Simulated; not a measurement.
# Cd₂SeS: a line through a two-coordinate scan

How does the energy of Cd2SeS (P3m1, No. 156; 4 atoms in the cell) vary with shift of Cd2 along [0 0 1], at volume per atom at fixed shape = 25.62 Å³?

Method: DFT PBE, scalar-relativistic, plane waves, PAW.

1 further run of the same task is left out (set aside as unsound or not needed).

### 1 The starting structure

The structure is trigonal, space group P3m1 (No. 156). The conventional cell has a = 4.287 Å, b = 4.287 Å, c = 6.999 Å, α = 90.00°, β = 90.00°, γ = 120.00°. Cd (site symmetry 3m) has 1 S at 2.57 Å and 3 Se at 2.65 Å as nearest neighbours. Around Cd (site symmetry 3m) lie 3 S at 2.60 Å and 1 Se at 2.69 Å. Around Se (site symmetry 3m) lie 4 Cd at 2.65 to 2.69 Å. S (site symmetry 3m) is surrounded by 4 Cd at 2.57 to 2.60 Å.

Structure file:

```
CELL_PARAMETERS angstrom
4.28685 0.00000 0.00000
-2.14342 3.71252 0.00000
0.00000 0.00000 6.99851
ATOMIC_POSITIONS crystal
Cd 0.00000 0.00000 0.48915
Cd 0.33333 0.66667 0.01046
Se 0.33333 0.66667 0.62637
S 0.00000 0.00000 0.12202
```

It goes back to an entry of the Materials Project, which need not be the stable form.

It is the result of an earlier relaxation at this level (volume 27.85 Å³/atom; gap on the mesh: 0.68 eV).

### 2 What is varied

Atoms count from 1 in the order of the input.

The energy is mapped over a free internal coordinate and the cell.

- shift of Cd2 along [0 0 1], its symmetry partners moved as symmetry demands (measured in the relaxed cell): 5 values from −0.308 to 0.308 Å
- volume per atom at fixed shape: 5 values from 25.62 to 30.07 Å³

Nothing else is relaxed (all other coordinates fixed). Energies count from the relaxed crystal. Points are written as (first, second).

### 3 Point (−0.308 Å, 25.62 Å³)

File input.yaml:

```yaml
crystal:
  lattice:
    - [4.1693560699, 0.0, 0.0]
    - [-2.084678035, 3.610768274, 0.0]
    - [0.0, 0.0, 6.8066999805]
  atoms:
    - { symbol: Cd, position: [0.0, 0.0, 0.4891501312] }
    - { symbol: Cd, position: [0.3333333333, 0.6666666667, -0.0335455991] }
    - { symbol: Se, position: [0.3333333333, 0.6666666667, 0.6263678731] }
    - { symbol: S, position: [0.0, 0.0, 0.122017238] }
basis:
  ecutwfc: 420
kpoints:
  mp_grid: { grid: [9, 9, 4] }
hamiltonian:
  xc: pbe
  pseudopotentials: { kind: paw }
scf:
  occupations: { method: gaussian, width: 0.05 }
output:
  forces: true
  stress: true
  eigenvalues: true
```

The run is started by

```
$ dft run input.yaml --threads 1 --pin off --max-ram 2048MiB --backend cpu --events-out ev --progress --plain --runs-dir out
```

The program printed (excerpt; [...] marks lines left out):

```text
Warning: RAYON_NUM_THREADS=1 ignored (pool sized by the plan → 1); use --threads N
[...]
Pseudopotentials: kind: paw
Pseudopotential: Cd, paw, valence charge 20, recommended cutoff 420 eV (normal), Cd.paw
Pseudopotential: Se, paw, valence charge 16, recommended cutoff 420 eV (normal), Se.paw
Pseudopotential: S, paw, valence charge 6, recommended cutoff 420 eV (normal), S.paw
Functional definition: PBE
[...]
Crystal: 4 atoms, lattice volume = 102.472 Å³
Basis set: ecut = 420 eV, 1985 PW (Γ), exchange–correlation on 60×60×96 points (8 copies of the dense FFT grid, shifted against one another)
Bands: 38, of which v1, the nominal top of the filled ones, is band 31 counted from 1 (30 counted from 0)
Symmetry: 6 space group operations
Space group: P3m1 (ITA 156), of the structure as read, at distance tolerance 4.7e-5 Å
k-points: 43 of 324 (time reversal used)
[...]
SCF iter   1: F=—  HF=-22882.029332 eV  |F-HF|=—  |Δ(HF+E_count)|=         —  Δρ=8.63e-4  dr2=1.40e-3  ethr=1.77e-3  ⟨swp⟩=6.4  Hψ=6321  notcnv=0  defer=8
[...]
SCF iter   7: F=-22882.031089 eV  HF=-22882.031089 eV  |F-HF|=1.09e-8  |Δ(HF+E_count)|=   2.83e-7  Δρ=3.90e-6  dr2=1.89e-8  ethr=1.61e-10  ⟨swp⟩=6.8  Hψ=6586  notcnv=0
[...]
SCF converged after 7 iterations
Free energy (F): -22882.031089 eV
[...]
E sigma→0 (E₀):  -22882.031089 eV
Fermi energy:    8.211814 eV
[...]
--- Forces (eV/Å), atoms counted from 1 ---
  atom   1  Cd     0.00000000    -0.00000000    -0.53670532
  atom   2  Cd    -0.00000000    -0.00000000     3.47921880
  atom   3  Se     0.00000000     0.00000000    -2.53711067
  atom   4  S     -0.00000000     0.00000000    -0.40546202
[...]
--- Stress (GPa, compression-positive) ---
        3.243899       0.000000      -0.000000
        0.000000       3.243899       0.000000
       -0.000000       0.000000      13.170104
  P = ⅓ Tr σ = 6.5526 GPa (65.526 kbar)
--- Band table (eV; the first three rows and the last of 43) ---
[...]
```

Run time: 27 s. Hardware: 1 thread of Arm Neoverse N1, shared host; peak memory 0.4 GiB.

On the map this point reads 141 meV/atom.

### 4 The run at (−0.154 Å, 25.62 Å³)

input.yaml: that of step 3 with these lines changed.

```diff
@@ -7,3 +7,3 @@
     - { symbol: Cd, position: [0.0, 0.0, 0.4891501312] }
-    - { symbol: Cd, position: [0.3333333333, 0.6666666667, -0.0335455991] }
+    - { symbol: Cd, position: [0.3333333333, 0.6666666667, -0.0115409208] }
     - { symbol: Se, position: [0.3333333333, 0.6666666667, 0.6263678731] }
```

The run is started by

```
$ dft run input.yaml --threads 1 --pin off --max-ram 2048MiB --backend cpu --events-out ev --progress --plain --runs-dir out
```

The program printed (excerpt; [...] marks lines left out):

```text
Warning: RAYON_NUM_THREADS=1 ignored (pool sized by the plan → 1); use --threads N
[...]
Pseudopotentials: kind: paw
Pseudopotential: Cd, paw, valence charge 20, recommended cutoff 420 eV (normal), Cd.paw
Pseudopotential: Se, paw, valence charge 16, recommended cutoff 420 eV (normal), Se.paw
Pseudopotential: S, paw, valence charge 6, recommended cutoff 420 eV (normal), S.paw
Functional definition: PBE
[...]
Crystal: 4 atoms, lattice volume = 102.472 Å³
Basis set: ecut = 420 eV, 1985 PW (Γ), exchange–correlation on 60×60×96 points (8 copies of the dense FFT grid, shifted against one another)
Bands: 38, of which v1, the nominal top of the filled ones, is band 31 counted from 1 (30 counted from 0)
Symmetry: 6 space group operations
Space group: P3m1 (ITA 156), of the structure as read, at distance tolerance 4.7e-5 Å
k-points: 43 of 324 (time reversal used)
[...]
SCF iter   1: F=—  HF=-22882.374402 eV  |F-HF|=—  |Δ(HF+E_count)|=         —  Δρ=7.51e-4  dr2=1.06e-3  ethr=1.77e-3  ⟨swp⟩=6.6  Hψ=6333  notcnv=0  defer=8
[...]
SCF iter   6: F=-22882.376000 eV  HF=-22882.376000 eV  |F-HF|=1.30e-7  |Δ(HF+E_count)|=   7.80e-7  Δρ=8.05e-6  dr2=9.87e-8  ethr=1.61e-10  ⟨swp⟩=5.4  Hψ=7372  notcnv=0
[...]
SCF converged after 6 iterations
Free energy (F): -22882.376000 eV
[...]
E sigma→0 (E₀):  -22882.376000 eV
Fermi energy:    8.206198 eV
[...]
--- Forces (eV/Å), atoms counted from 1 ---
  atom   1  Cd    -0.00000000     0.00000000    -0.28202271
  atom   2  Cd    -0.00000000    -0.00000000     1.30934507
  atom   3  Se     0.00000000     0.00000000    -0.82248301
  atom   4  S     -0.00000000     0.00000000    -0.20487893
[...]
--- Stress (GPa, compression-positive) ---
        4.011829       0.000000      -0.000000
        0.000000       4.011829       0.000000
       -0.000000       0.000000       7.883920
  P = ⅓ Tr σ = 5.3025 GPa (53.025 kbar)
--- Band table (eV; the first three rows and the last of 43) ---
[...]
```

Run time: 26 s. Hardware: 1 thread of Arm Neoverse N1, shared host; peak memory 0.4 GiB.

On the map this point reads 54 meV/atom.

### 5 Point (0.000 Å, 25.62 Å³)

input.yaml: that of step 4 with these lines changed.

```diff
@@ -7,3 +7,3 @@
     - { symbol: Cd, position: [0.0, 0.0, 0.4891501312] }
-    - { symbol: Cd, position: [0.3333333333, 0.6666666667, -0.0115409208] }
+    - { symbol: Cd, position: [0.3333333333, 0.6666666667, 0.0104637576] }
     - { symbol: Se, position: [0.3333333333, 0.6666666667, 0.6263678731] }
```

The run is started by

```
$ dft run input.yaml --threads 1 --pin off --max-ram 2048MiB --backend cpu --events-out ev --progress --plain --runs-dir out
```

The program printed (excerpt; [...] marks lines left out):

```text
Warning: RAYON_NUM_THREADS=1 ignored (pool sized by the plan → 1); use --threads N
[...]
Pseudopotentials: kind: paw
Pseudopotential: Cd, paw, valence charge 20, recommended cutoff 420 eV (normal), Cd.paw
Pseudopotential: Se, paw, valence charge 16, recommended cutoff 420 eV (normal), Se.paw
Pseudopotential: S, paw, valence charge 6, recommended cutoff 420 eV (normal), S.paw
Functional definition: PBE
[...]
Crystal: 4 atoms, lattice volume = 102.472 Å³
Basis set: ecut = 420 eV, 1985 PW (Γ), exchange–correlation on 60×60×96 points (8 copies of the dense FFT grid, shifted against one another)
Bands: 38, of which v1, the nominal top of the filled ones, is band 31 counted from 1 (30 counted from 0)
Symmetry: 6 space group operations
Space group: P3m1 (ITA 156), of the structure as read, at distance tolerance 4.7e-5 Å
k-points: 43 of 324 (time reversal used)
[...]
SCF iter   1: F=—  HF=-22882.465368 eV  |F-HF|=—  |Δ(HF+E_count)|=         —  Δρ=7.41e-4  dr2=9.98e-4  ethr=1.77e-3  ⟨swp⟩=6.6  Hψ=6330  notcnv=0  defer=7
[...]
SCF iter   6: F=-22882.466844 eV  HF=-22882.466844 eV  |F-HF|=6.10e-8  |Δ(HF+E_count)|=   8.11e-7  Δρ=8.01e-6  dr2=8.31e-8  ethr=1.61e-10  ⟨swp⟩=5.1  Hψ=7236  notcnv=0
[...]
SCF converged after 6 iterations
Free energy (F): -22882.466844 eV
[...]
E sigma→0 (E₀):  -22882.466844 eV
Fermi energy:    8.227579 eV
[...]
--- Forces (eV/Å), atoms counted from 1 ---
  atom   1  Cd    -0.00000000     0.00000000    -0.03841907
  atom   2  Cd     0.00000000    -0.00000000     0.01890484
  atom   3  Se     0.00000000     0.00000000     0.08157248
  atom   4  S     -0.00000000     0.00000000    -0.06208053
[...]
--- Stress (GPa, compression-positive) ---
        4.913523       0.000000      -0.000000
        0.000000       4.913523       0.000000
       -0.000000       0.000000       4.956537
  P = ⅓ Tr σ = 4.9279 GPa (49.279 kbar)
--- Band table (eV; the first three rows and the last of 43) ---
[...]
```

Wall time 27 s (1 thread of Arm Neoverse N1, shared host); peak memory 0.4 GiB.

On the map this point reads 32 meV/atom.

(Continued in part 2 of 2.)
